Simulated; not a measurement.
**Sr2IrO4: magnetic states**

This session on Sr2IrO4 sets out to make a base run at the listed cell, then find which magnetic order is lowest.

Computed with an electronic-structure code (DFT PBE, scalar-relativistic, plane waves, PAW for the base; runs at other levels say so in their headings and inputs, unless a step's input says otherwise).

## 1. Starting point

The structure is tetragonal, space group I4/mmm (No. 139). Conventional cell: a = 3.916 Å, b = 3.916 Å, c = 12.640 Å, α = 90.00°, β = 90.00°, γ = 90.00°. Sr (site symmetry 4mm) is surrounded by 9 O at 2.42 to 2.78 Å. Around Ir (site symmetry 4/mmm) lie 6 O at 1.96 to 2.06 Å. O (site symmetry mmm) has 2 Ir at 1.96 Å and 4 Sr at 2.69 Å as nearest neighbours. Around O (site symmetry 4mm) lie 1 Ir at 2.06 Å and 5 Sr at 2.42 to 2.78 Å.

As a file:

```cif
data_structure
_symmetry_space_group_name_H-M 'I4/mmm'
_symmetry_Int_Tables_number 139
_cell_length_a 3.9160
_cell_length_b 3.9160
_cell_length_c 12.6403
_cell_angle_alpha 90.000
_cell_angle_beta 90.000
_cell_angle_gamma 90.000
_cell_volume 193.84
loop_
_atom_site_label
_atom_site_type_symbol
_atom_site_symmetry_multiplicity
_atom_site_Wyckoff_symbol
_atom_site_fract_x
_atom_site_fract_y
_atom_site_fract_z
_atom_site_occupancy
Sr1 Sr 4 e 0.50000 0.50000 0.14586 1
Ir1 Ir 2 a 0.00000 0.00000 0.00000 1
O1 O 4 c 0.50000 0.00000 0.00000 1
O2 O 4 e 0.50000 0.50000 0.33741 1
```

Source of the structure: the Materials Project (structure only). It is taken as it stands there.

## 2. Probe: one point at the start

The input, input.yaml:

```yaml
crystal:
  lattice:
    - [-1.9580180614, 1.9580180614, 6.3201697511]
    - [1.9580180614, -1.9580180614, 6.3201697511]
    - [1.9580180614, 1.9580180614, -6.3201697511]
  atoms:
    - { symbol: Sr, position: [0.64585507, 0.64585507, 0.0] }
    - { symbol: Sr, position: [0.35414493, 0.35414493, 0.0] }
    - { symbol: Ir, position: [0.0, 0.0, 0.0], spin: 1.0 }
    - { symbol: O, position: [0.0, 0.5, 0.5] }
    - { symbol: O, position: [0.5, 0.0, 0.5] }
    - { symbol: O, position: [0.83741106, 0.83741106, 0.0] }
    - { symbol: O, position: [0.16258894, 0.16258894, 0.0] }
basis:
  ecutwfc: 420
kpoints:
  mp_grid: { grid: [6, 6, 6] }
hamiltonian:
  xc: pbe
scf:
  occupations: { method: gaussian, width: 0.1 }
output:
  forces: true
  stress: true
  eigenvalues: true
  populations: true
magnetization:
  spin_polarized: true
```

Started as:

```bash
dft run input.yaml --threads 2 --pin off --max-ram 5120MiB --backend cpu --events-out ev --progress --plain --runs-dir out
```

Output (excerpt; [...] marks lines left out):

```text
[...]
WARN: the starting moments were not kept: the SCF closed with an absolute magnetisation of 1.0e-4 μB, where they sum to 1 μB in size (1 site). That is at most 0.1 of that sum. Measured as dr2_m measures the in/out step, that magnetisation stands 3.8e-9 eV from none, at or under the [...]
SCF converged after 18 iterations
Magnetization: 0.0001 μB (30.5001 up, 30.4999 down)
Absolute magnetization: 0.0001 μB (∫|ρ↑−ρ↓|, with the PAW one-centre terms)
Spin contamination: 0.0000 ħ² per cell (⟨S²⟩ above its minimum at these occupations)
[...]
Free energy (F): -21297.117508 eV
[...]
E sigma→0 (E₀):  -21297.107836 eV
Entropy (-TS):   -0.019344 eV (-2.763 meV/atom)
Fermi energy:    11.751628 eV
[...]
--- Forces (eV/Å), atoms counted from 1 ---
  atom   1  Sr    -0.00000000     0.00000000     0.11675661
  atom   2  Sr     0.00000000    -0.00000000    -0.11675661
  atom   3  Ir    -0.00000000     0.00000000     0.00000000
  atom   4  O      0.00000000    -0.00000000    -0.00000000
  atom   5  O      0.00000000     0.00000000    -0.00000000
  atom   6  O      0.00000000     0.00000000    -0.23089738
  atom   7  O     -0.00000000    -0.00000000     0.23089738
[...]
--- Stress (GPa, compression-positive) ---
        3.089417       0.000000       0.000000
        0.000000       3.089417       0.000000
        0.000000       0.000000       3.518178
  P = ⅓ Tr σ = 3.2323 GPa (32.323 kbar)
--- Band table (eV; the first three rows and the last of 60) ---
[...]
--- Löwdin populations: 7 sites ---
  site symbol       q [e]    m [muB]
     0     Sr      8.3157     0.0000
     1     Sr      8.3157     0.0000
     2     Ir     15.6123     0.0001
     3      O      6.9051     0.0000
     4      O      6.9051     0.0000
     5      O      7.1235     0.0000
     6      O      7.1235     0.0000
  spilling = 0.011460 (of n_electrons = 61.000000)
```

Wall time 14 s (2 threads of Intel Xeon at 2.80GHz (Skylake/Cascade Lake), shared host); peak memory 0.55 GiB.

Per atom:

| atom | Löwdin electrons |
| --- | --- |
| Sr1 | 8.32 |
| Sr2 | 8.32 |
| Ir3 | 15.61 |
| O4 | 6.91 |
| O5 | 6.91 |
| O6 | 7.12 |
| O7 | 7.12 |

The Löwdin counts miss 0.70 of the 61 electrons, which the atomic orbitals do not span, so they are no charges.

Read-out: pressure 3.2 GPa, largest force 0.23 eV/Å, gap on this mesh none (metal). By this gap the next run takes a mesh of 12×12×12.

## 3. The base run

input.yaml, as its differences from that of step 2:

```diff
@@ -8,3 +8,3 @@
     - { symbol: Sr, position: [0.35414493, 0.35414493, 0.0] }
-    - { symbol: Ir, position: [0.0, 0.0, 0.0], spin: 1.0 }
+    - { symbol: Ir, position: [0.0, 0.0, 0.0] }
     - { symbol: O, position: [0.0, 0.5, 0.5] }
@@ -16,3 +16,3 @@
 kpoints:
-  mp_grid: { grid: [6, 6, 6] }
+  mp_grid: { grid: [12, 12, 12] }
 hamiltonian:
@@ -26,3 +26,5 @@
   populations: true
-magnetization:
-  spin_polarized: true
+  write_density: true
+  write_potential: true
+  elf: true
+  volumetric_format: npy
```

Started as:

```bash
dft run input.yaml --threads 2 --pin off --max-ram 5120MiB --backend cpu --events-out ev --progress --plain --runs-dir out
```

Output:

```text
Warning: RAYON_NUM_THREADS=2 ignored (pool sized by the plan → 2); use --threads N
basis.fft_grid_basis auto: the FFT boxes are laid along the combinations [[1, -1, 0], [0, 1, 0], [1, 0, 1]] of the cell's own vectors, 5.538, 6.900 and 3.916 Å long. The dense box has 40×48×27 points. Along the cell's own vectors, as sized, it would have 48×48×48, 2.13 times as many. Of the 16 symmetry operations that the crystal satisfies within crystal.symmetry.tolerance (time reversal apart; of a slab, those that keep its plane) the dense box along the cell's own vectors carries 16, and the one as laid loses 14 of those. basis.fft_grid_basis: typed keeps the cell's own vectors: state it where this run's energies or levels are differenced outside the engine with another run's, or held beside a run that keeps those vectors. Those combinations have planes normal to reciprocal vector 3, as the cell's own vectors have. Each planar average written beside output.write_density, output.write_potential has a row for each plane of the box: 27. The volumetric files lie along those combinations, not along the cell's own vectors: a cube or XSF file states them, and fields.json those of NumPy files.
Engine: dft, x86_64-unknown-linux-gnu
Pseudopotentials: kind: paw
Pseudopotential: Sr, paw, valence charge 10, recommended cutoff 420 eV (normal), Sr.paw
Pseudopotential: Ir, paw, valence charge 17, recommended cutoff 420 eV (normal), Ir.paw
Pseudopotential: O, paw, valence charge 6, recommended cutoff 420 eV (normal), O.paw
Functional definition: PBE
  parameter kappa = 0.804
  parameter beta = 0.06672455060314922
  exchange = pbe_x(kappa = kappa, mu = beta*pi^2/3)
  correlation = pbe_c(beta = beta)
Crystal: 7 atoms, lattice volume = 96.922 Å³
Basis set: ecut = 420 eV, 1913 PW (Γ), FFT grids on a1−a2, a2, a1+a3, exchange–correlation on 80×96×54 points (8 copies of the dense FFT grid, shifted against one another)
Bands: 38, of which v1, the nominal top of the filled ones, is band 31 counted from 1 (30 counted from 0)
Symmetry: 16 space group operations
Space group: I4/mmm (ITA 139), of the structure as read, at distance tolerance 4.6e-5 Å
k-points: 163 of 1728
Non-local potential: Sr, projectors of the file, l = 0: 3, l = 1: 2, l = 2: 2
Non-local potential: Ir, projectors of the file, l = 0: 3, l = 1: 2, l = 2: 2, l = 3: 1
Non-local potential: O, projectors of the file, l = 0: 2, l = 1: 2, l = 2: 1
PAW form: soft (Blöchl's): semilocal exchange-correlation on the pseudo side does not see the compensation charge
PAW one-centre angular grid: Sr, 110 points (default); XC on 64 Gauss nodes
PAW one-centre angular grid: Ir, 590 points (default); XC on 64 Gauss nodes
PAW one-centre angular grid: O, 110 points (default); XC on 64 Gauss nodes
Initial density: superposition of atomic densities (neutral atoms: chi_scale 0, normalization atom), corrected by the library's trained network
Initial wavefunctions: pseudopotential atomic-orbital guess
Functional: x = pbe(κ = 0.804, μ = 0.2195149727645171), c = pbe(β = 0.06672455060314922)
SCF iter   1: F=—  HF=-21297.109183 eV  |F-HF|=—  |Δ(HF+E_count)|=         —  Δρ=3.98e-3  dr2=5.04e-3  ethr=1.77e-3  ⟨swp⟩=9.1  Hψ=31174  notcnv=0  defer=17
preconditioner: auto → LDOS  [metal: Δε(μ)=0.046 eV  Ē_g=13.743 eV  σ=0.100 eV  W_gap=0.25  n_scr=32 (ndim 8)  ℏωp=26.4 eV  f_vac=0.020  D(μ)=3.50/eV (n_scr^D=32)  β→1.0]
SCF iter   2: F=—  HF=-21297.114985 eV  |F-HF|=—  |Δ(HF+E_count)|=   5.80e-3  Δρ=1.75e-3  dr2=2.01e-3  ethr=8.27e-6  ⟨swp⟩=2.5  Hψ=12785  notcnv=0  defer=30
SCF iter   3: F=—  HF=-21297.114485 eV  |F-HF|=—  |Δ(HF+E_count)|=   5.01e-4  Δρ=6.85e-4  dr2=3.37e-4  ethr=3.30e-6  ⟨swp⟩=2.0  Hψ=9407  notcnv=0  defer=30
SCF iter   4: F=—  HF=-21297.114428 eV  |F-HF|=—  |Δ(HF+E_count)|=   5.73e-5  Δρ=2.79e-4  dr2=7.33e-5  ethr=5.52e-7  ⟨swp⟩=2.0  Hψ=9306  notcnv=0  defer=30
SCF iter   5: F=—  HF=-21297.114505 eV  |F-HF|=—  |Δ(HF+E_count)|=   7.78e-5  Δρ=1.64e-4  dr2=3.16e-5  ethr=1.20e-7  ⟨swp⟩=2.0  Hψ=7524  notcnv=0  defer=30
SCF iter   6: F=—  HF=-21297.114501 eV  |F-HF|=—  |Δ(HF+E_count)|=   4.44e-6  Δρ=1.00e-4  dr2=1.22e-5  ethr=5.17e-8  ⟨swp⟩=2.1  Hψ=6526  notcnv=0  defer=30
SCF iter   7: F=—  HF=-21297.114499 eV  |F-HF|=—  |Δ(HF+E_count)|=   2.40e-6  Δρ=2.45e-5  dr2=6.45e-7  ethr=1.99e-8  ⟨swp⟩=2.0  Hψ=7962  notcnv=0  defer=30
SCF iter   8: F=-21297.114498 eV  HF=-21297.114498 eV  |F-HF|=4.01e-8  |Δ(HF+E_count)|=   9.79e-8  Δρ=7.34e-6  dr2=5.19e-8  ethr=1.64e-10  ⟨swp⟩=13.6  Hψ=49629  notcnv=0
SCF 1 converged in 8 iterations: F = -21297.114498 eV  dr2 = 5.19e-8
SCF converged after 8 iterations
Free energy (F): -21297.114498 eV
Harris-Foulkes:  -21297.114498 eV  (|F-HF|=4.01e-8)
Internal energy: -21297.096504 eV  (E = F + TS)
E sigma→0 (E₀):  -21297.105501 eV
Entropy (-TS):   -0.017994 eV (-2.571 meV/atom)
Fermi energy:    11.796223 eV
--- Per-component energies (eV) ---
  E_band       = -364.335173
  E_kinetic    = 1818.173338
  E_local      = -4956.117001  (includes V_loc(G=0)·N_el)
  E_nonlocal   = 669.460127
  E_hartree    = 1781.467336
  E_xc         = -911.935060
  E_vxc        = -1003.791107  (∫ρ·V_xc dr)
  E_paw        = -15244.497816  (= ΣΔE_a)
  E_vpaw       = -454.997637  (= ΣTr[D̂ρ^β])
  E_aug_tail   = 0.009825  (compensation charges beyond the density's cutoff)
  E_ewald      = -4453.657252
  E_smearing   = -0.017994  (= −TS)
  E_closure    = 0.000000  (closes the sum)
  Σ components = -21297.114498   (vs F -21297.114498, Δ=0.00e0)
--- Forces (eV/Å), atoms counted from 1 ---
  atom   1  Sr     0.00000000    -0.00000000     0.09199853
  atom   2  Sr     0.00000000     0.00000000    -0.09199853
  atom   3  Ir     0.00000000     0.00000000     0.00000000
  atom   4  O      0.00000000    -0.00000000    -0.00000000
  atom   5  O      0.00000000    -0.00000000    -0.00000000
  atom   6  O      0.00000000    -0.00000000    -0.19205716
  atom   7  O      0.00000000    -0.00000000     0.19205716
  max |Σ_I F_I| component: 5.55e-17 eV/Å
--- Stress (GPa, compression-positive) ---
        3.118473      -0.000000       0.000000
       -0.000000       3.118473       0.000000
        0.000000       0.000000       3.188408
  P = ⅓ Tr σ = 3.1418 GPa (31.418 kbar)
--- Band table (eV; the first three rows and the last of 163) ---
  k-point 0: bands = ["-81.7123", "-38.6910", "-38.6910", "-38.4178", "-22.4310", "-22.3561", "-8.5599", "-7.6031", "-6.2299", "-5.7758", "-4.4285", "-4.4285", "-4.3430", "-4.3430", "-3.9892", "-3.9880", "6.1724", "6.1883", "6.1883", "6.8002", "7.5653", "7.5653", "7.7775", "8.3257", "8.3257", "8.3760", "9.4054", "9.6222", "9.6222", "10.6378", "10.6378", "11.7204", "13.3257", "14.6354", "15.3747", "16.2065", "16.6399", "17.7679"]
  k-point 1: bands = ["-81.7123", "-38.6917", "-38.6917", "-38.4177", "-22.4263", "-22.3553", "-8.4897", "-7.5833", "-6.2737", "-5.8424", "-4.4513", "-4.3741", "-4.3368", "-4.2837", "-4.0007", "-3.9586", "5.8841", "5.9379", "6.1600", "6.4741", "7.0305", "7.4105", "7.8129", "8.1781", "8.3474", "9.2248", "9.4188", "9.4397", "9.5525", "10.6265", "10.6553", "12.3659", "13.5475", "15.0054", "15.5370", "16.4217", "16.8220", "17.7808"]
  k-point 2: bands = ["-81.7123", "-38.6936", "-38.6935", "-38.4174", "-22.4137", "-22.3532", "-8.2905", "-7.5277", "-6.3494", "-5.9608", "-4.5133", "-4.3182", "-4.3062", "-4.1820", "-4.0356", "-3.8816", "5.2001", "5.2139", "5.9916", "5.9941", "6.5021", "6.5552", "8.1230", "8.1573", "8.8906", "8.9166", "9.4592", "9.4917", "10.1863", "10.7040", "10.7982", "13.7308", "14.0214", "15.7957", "15.9339", "17.0183", "17.2826", "17.9396"]
  k-point 162: bands = ["-81.7123", "-38.6910", "-38.6910", "-38.4177", "-22.4069", "-22.3805", "-8.5984", "-7.6032", "-5.9669", "-5.9011", "-4.4742", "-4.4742", "-4.2946", "-4.2946", "-4.1399", "-3.9685", "6.2095", "6.2095", "6.2791", "7.1064", "7.5370", "7.5370", "7.8070", "8.2461", "8.2461", "8.3774", "8.6915", "9.4139", "9.4139", "11.0539", "11.0539", "11.7193", "13.6011", "14.5573", "15.5061", "16.1997", "17.3375", "17.8090"]
--- Löwdin populations: 7 sites ---
  site symbol       q [e]
     0     Sr      8.3168
     1     Sr      8.3168
     2     Ir     15.6130
     3      O      6.9064
     4      O      6.9064
     5      O      7.1213
     6      O      7.1213
  spilling = 0.011440 (of n_electrons = 61.000000)
```

It took 25 s on 2 threads of Intel Xeon at 2.80GHz (Skylake/Cascade Lake), shared host; peak memory 0.71 GiB.

Site by site:

| atom | Löwdin electrons |
| --- | --- |
| Sr1 | 8.32 |
| Sr2 | 8.32 |
| Ir3 | 15.61 |
| O4 | 6.91 |
| O5 | 6.91 |
| O6 | 7.12 |
| O7 | 7.12 |

The Löwdin counts miss 0.70 of the 61 electrons, which the atomic orbitals do not span, so they are no charges.

The maps below are laid out on this run's own conventional cell (a, b, c = 3.916, 3.916, 12.640 Å).

Density in a lattice plane of the grid's cell (edges 3.92 and 12.64 Å, at 0.000 of the third edge), which holds Sr and Ir and O.

Values in e/Å³, 12 rows by 6 columns:
```
0.85 0.41 0.17 0.26 0.17 0.41
7.36 1.57 0.11 0.03 0.11 1.58
0.29 0.14 0.04 0.02 0.04 0.14
2.12 1.83 0.12 0.03 0.12 1.83
1.44 0.55 0.16 0.26 0.16 0.55
0.04 0.11 1.67 7.65 1.67 0.11
1.44 0.55 0.16 0.26 0.16 0.55
2.12 1.83 0.12 0.03 0.12 1.83
0.29 0.14 0.04 0.02 0.04 0.14
7.36 1.58 0.11 0.03 0.11 1.57
0.85 0.41 0.17 0.26 0.17 0.41
8.88 3.41 1.79 7.66 1.79 3.41
```
Columns run along the first of these edges and rows up along the second, over one cell in 6 and 12 even steps from the bottom left corner. Atoms in the plane (fractional): Sr at (0.00, 0.65), Sr at (0.00, 0.35), Ir at (0.00, 0.00), O at (0.50, 0.00), O at (0.50, 0.50), O at (0.00, 0.84), O at (0.00, 0.16).

ELF in the same plane.

Ten even steps from '0' (0.00) to '9' (0.85):
```
55279725
75112115
49710179
89710179
11000001
99400049
08900098
99302039
31299921
00792970
31299921
99302039
08900098
99400049
11000001
89710179
49710179
75112115
55279725
36182816
```
Columns run along the first of these edges and rows up along the second, over one cell in 8 and 20 even steps from the bottom left corner. Atoms in the plane (fractional): Sr at (0.00, 0.65), Sr at (0.00, 0.35), Ir at (0.00, 0.00), O at (0.50, 0.00), O at (0.50, 0.50), O at (0.00, 0.84), O at (0.00, 0.16).

Both are smooth fields of the valence electrons: close to the nuclei they are not physical.

The highest ELF values outside the cores: 0.85 beside O, off the lines to its neighbours, 0.6 Å from O; 0.85 in the shell around O, 0.6 Å from O.

This run gives -3042.4436 eV/atom at zero smearing, pressure 3.14 GPa, largest force 0.192 eV/Å and no gap on the mesh.

[end of part 1 of 3]
